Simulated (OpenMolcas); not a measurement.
# Ni³⁺ among point charges: CASSCF and CASPT2 levels and susceptibility, part 2 of 2

Aim: the splitting of the states of Ni³⁺ in the field of 6 point charges, its lowest levels with spin-orbit coupling and its magnetic susceptibility.

OpenMolcas 26.06; ANO-RCC-VDZP, DKH2, active space 7 electrons in 5 orbitals (3d), orbitals: per spin and parity. Surroundings: 6 point charges of -2 e arranged as a trigonal antiprism (D3d), 2 Å from the ion, with a polar angle of 64.0° against the regular 54.74°.

### 6 CASPT2: IPEA 0.25, imaginary shift 0.1 (closed shells correlated: 3s 3p)

a.inp

```
>>> COPY JOB001 $Project.JobIph
&CASPT2
Multistate=10 1 2 3 4 5 6 7 8 9 10
NoMult
Frozen=2 3
IPEA=0.25
Imaginary=0.1
MaxIter=60
WThr=0.0 0.3 0.05
PrWF=0.5
NoMix
>>> COPY JOB002 $Project.JobIph
&CASPT2
Multistate=40 1 2 3 4 5 6 7 8 9 10 11 12 13 14 15 16 17 18 19 20 21 22
23 24 25 26 27 28 29 30 31 32 33 34 35 36 37 38 39 40
NoMult
Frozen=2 3
IPEA=0.25
Imaginary=0.1
MaxIter=60
WThr=0.0 0.3 0.05
PrWF=0.5
NoMix
```

Standard output, cut to the lines that bear on the results:

```text
[...]
      Active orbitals                            5   0
[...]
      E2 (Variational):          -0.3687005090
      Total energy:           -1526.8634186807
[...]
::    CASPT2 Root  1     Total energy:  -1526.86341868
::    CASPT2 Root  2     Total energy:  -1526.86582127
[...]
::    CASPT2 Root 27     Total energy:  -1526.71512395
::    CASPT2 Root 28     Total energy:  -1526.71507076
::    CASPT2 Root 29     Total energy:  -1526.65476194
::    CASPT2 Root 30     Total energy:  -1526.65422838
```

This run: 2.6 s of run time, 1 thread, shared host.

SS-CASPT2: lowest energy less the reference's lowest, -0.3711 hartree; reference weights 0.945 to 0.953.

States without spin-orbit coupling:

| state | degeneracy | E (cm-1) | free-ion L (%) |
| --- | --- | --- | --- |
| 4E | 2 | 0 | F (97) |
| 4A2 | 1 | 534 | F (99) |
| 4E | 2 | 3108 | F (99) |
| 4A1 | 1 | 5124 | F (100) |
| 4A2 | 1 | 7645 | F (99) |
| 4E | 2 | 19463 | P (96) |
| 2E | 2 | 20100 | G (71) |
| 2E | 2 | 20524 | G (89) |
| 2A2 | 1 | 20677 | G (91) |
| 2A1 | 1 | 20775 | G (92) |
| 2E | 2 | 21855 | G (88) |
| 2A1 | 1 | 23053 | G (99) |
| 2A2 | 1 | 24422 | P (79) |
| 2E | 2 | 24680 | H (73) |
| 2E | 2 | 25126 | H (45) |
| 4A2 | 1 | 28141 | P (98) |
| 2A1 | 1 | 28426 | H (50) |
| 2E | 2 | 28711 | H (55) |
| 2A2 | 1 | 29690 | H (82) |
| 2E | 2 | 30280 | H (66) |
| 2A1 | 1 | 30787 | D (56) |
| 2E | 2 | 32005 | D (65) |
| 2E | 2 | 32786 | H (81) |
| 2E | 2 | 33087 | D (58) |

With spin-orbit coupling:

```json
{"E (cm-1)": "0", "Degeneracy": "2", "Label": "E1/2", "2S+1": "4", "g": "1.44 5.96 5.96"}
{"E (cm-1)": "260", "Degeneracy": "2", "Label": "E3/2", "2S+1": "4", "g": "0.00 0.00 3.42"}
{"E (cm-1)": "520", "Degeneracy": "2", "Label": "E1/2", "2S+1": "4", "g": "1.88 3.05 3.05"}
{"E (cm-1)": "740", "Degeneracy": "2", "Label": "E1/2", "2S+1": "4", "g": "0.55 0.55 0.74"}
{"E (cm-1)": "1600", "Degeneracy": "2", "Label": "E3/2", "2S+1": "4", "g": "0.00 0.00 5.58"}
{"E (cm-1)": "1890", "Degeneracy": "2", "Label": "E1/2", "2S+1": "4", "g": "1.83 1.83 2.00"}
{"E (cm-1)": "3670", "Degeneracy": "2", "Label": "E1/2", "2S+1": "4", "g": "0.40 0.40 6.24"}
{"E (cm-1)": "3880", "Degeneracy": "2", "Label": "E1/2", "2S+1": "4", "g": "0.32 0.32 3.75"}
{"E (cm-1)": "4190", "Degeneracy": "2", "Label": "E3/2", "2S+1": "4", "g": "0.00 0.00 1.32"}
{"E (cm-1)": "4520", "Degeneracy": "2", "Label": "E1/2", "2S+1": "4", "g": "0.07 0.07 3.00"}
{"E (cm-1)": "5660", "Degeneracy": "2", "Label": "E3/2", "2S+1": "4", "g": "0.00 0.00 8.46"}
{"E (cm-1)": "6030", "Degeneracy": "2", "Label": "E1/2", "2S+1": "4", "g": "3.04 3.34 3.34"}
{"E (cm-1)": "8630", "Degeneracy": "2", "Label": "E1/2", "2S+1": "4", "g": "0.63 3.31 3.31"}
{"E (cm-1)": "8880", "Degeneracy": "2", "Label": "E3/2", "2S+1": "4", "g": "0.00 0.00 2.60"}
{"E (cm-1)": "19890", "Degeneracy": "2", "Label": "E1/2", "2S+1": "4", "g": "0.00 0.00 7.98"}
{"E (cm-1)": "19990", "Degeneracy": "2", "Label": "E3/2", "2S+1": "4", "g": "0.00 0.00 3.07"}
{"E (cm-1)": "20190", "Degeneracy": "2", "Label": "E1/2", "2S+1": "4", "g": "0.47 2.14 2.14"}
{"E (cm-1)": "20270", "Degeneracy": "2", "Label": "E3/2", "2S+1": "2", "g": "0.00 0.00 5.49"}
{"E (cm-1)": "20480", "Degeneracy": "2", "Label": "E1/2", "2S+1": "4", "g": "2.02 2.02 2.42"}
{"E (cm-1)": "20730", "Degeneracy": "2", "Label": "E1/2", "2S+1": "2", "g": "0.31 0.31 4.76"}
{"E (cm-1)": "20990", "Degeneracy": "2", "Label": "E1/2", "2S+1": "2", "g": "0.07 0.07 6.46"}
{"E (cm-1)": "21440", "Degeneracy": "2", "Label": "E3/2", "2S+1": "2", "g": "0.00 0.00 4.65"}
{"E (cm-1)": "21890", "Degeneracy": "2", "Label": "E1/2", "2S+1": "2", "g": "1.19 1.76 1.76"}
{"E (cm-1)": "22110", "Degeneracy": "2", "Label": "E1/2", "2S+1": "2", "g": "1.57 1.57 2.27"}
```

Powder χT (cm³ K/mol): 2.31 at 2 K, 2.35 at 5 K, 2.41 at 10 K, 2.54 at 20 K, 2.91 at 50 K, 3.46 at 100 K, 3.81 at 150 K, 4.02 at 200 K, 4.15 at 250 K, 4.21 at 300 K.

### 7 The methods side by side

A. CASSCF
B. SS-CASPT2, IPEA 0.25, imaginary shift 0.1 (closed shells correlated: 3s 3p)

| method | ground state | first state of that spin (cm-1) | first gap with spin-orbit (cm-1) | χT at 300 K |
| --- | --- | --- | --- | --- |
| A | 4A2 | 4E 30.04 | 266.1 | 4.42 |
| B | 4E | 4A2 533.8 | 256.6 | 4.21 |

### 8 What came out

The summary covers parts 1 to 2.

| quantity | value |
| --- | --- |
| method | SS-CASPT2, IPEA 0.25, imaginary shift 0.1 (closed shells correlated: 3s 3p) |
| spin-free ground state | 4E, 2-fold in its orbital part |
| first state of the same spin within the active space | 4A2 at 534 cm⁻¹ |
| lowest level | 2-fold E1/2, g = 1.44, 5.96, 5.96 |
| next level | 256.6 cm⁻¹ |
| χT at 300 K | 4.21 cm³ K/mol |
| effective moment at 300 K | 5.80 μB |

Cost by method:

| method | time of its own steps | time with the reference |
| --- | --- | --- |
| A. CASSCF | 8.9 s | 8.9 s |
| B. SS-CASPT2, IPEA 0.25, imaginary shift 0.1, +3s 3p | 2.6 s | 11 s |

Times are of one thread on a shared host.

**Reading.** The spin-free ground state (4E) comes to 97 % from free-ion F terms and keeps the highest spin of the shell. χT at 300 K is 4.21, against 1.88 cm³ K/mol for the spin alone, so orbital moment adds to it. An active space of the d shell alone favours high spin; real ions in strong fields can be low spin. CASPT2 does not keep the components of a term degenerate, and the means are used. The field of point charges can differ much from that of real complexes. With metal d orbitals alone active, the gaps between spin states are rough; where two lie within a few thousand cm-1, their order is open. This is an electrostatic model: the charges have no orbitals.

Of two timed runs behind this, the shorter took 2.6 s of wall time and the longer 8.9 s, on one thread (processor not recorded).
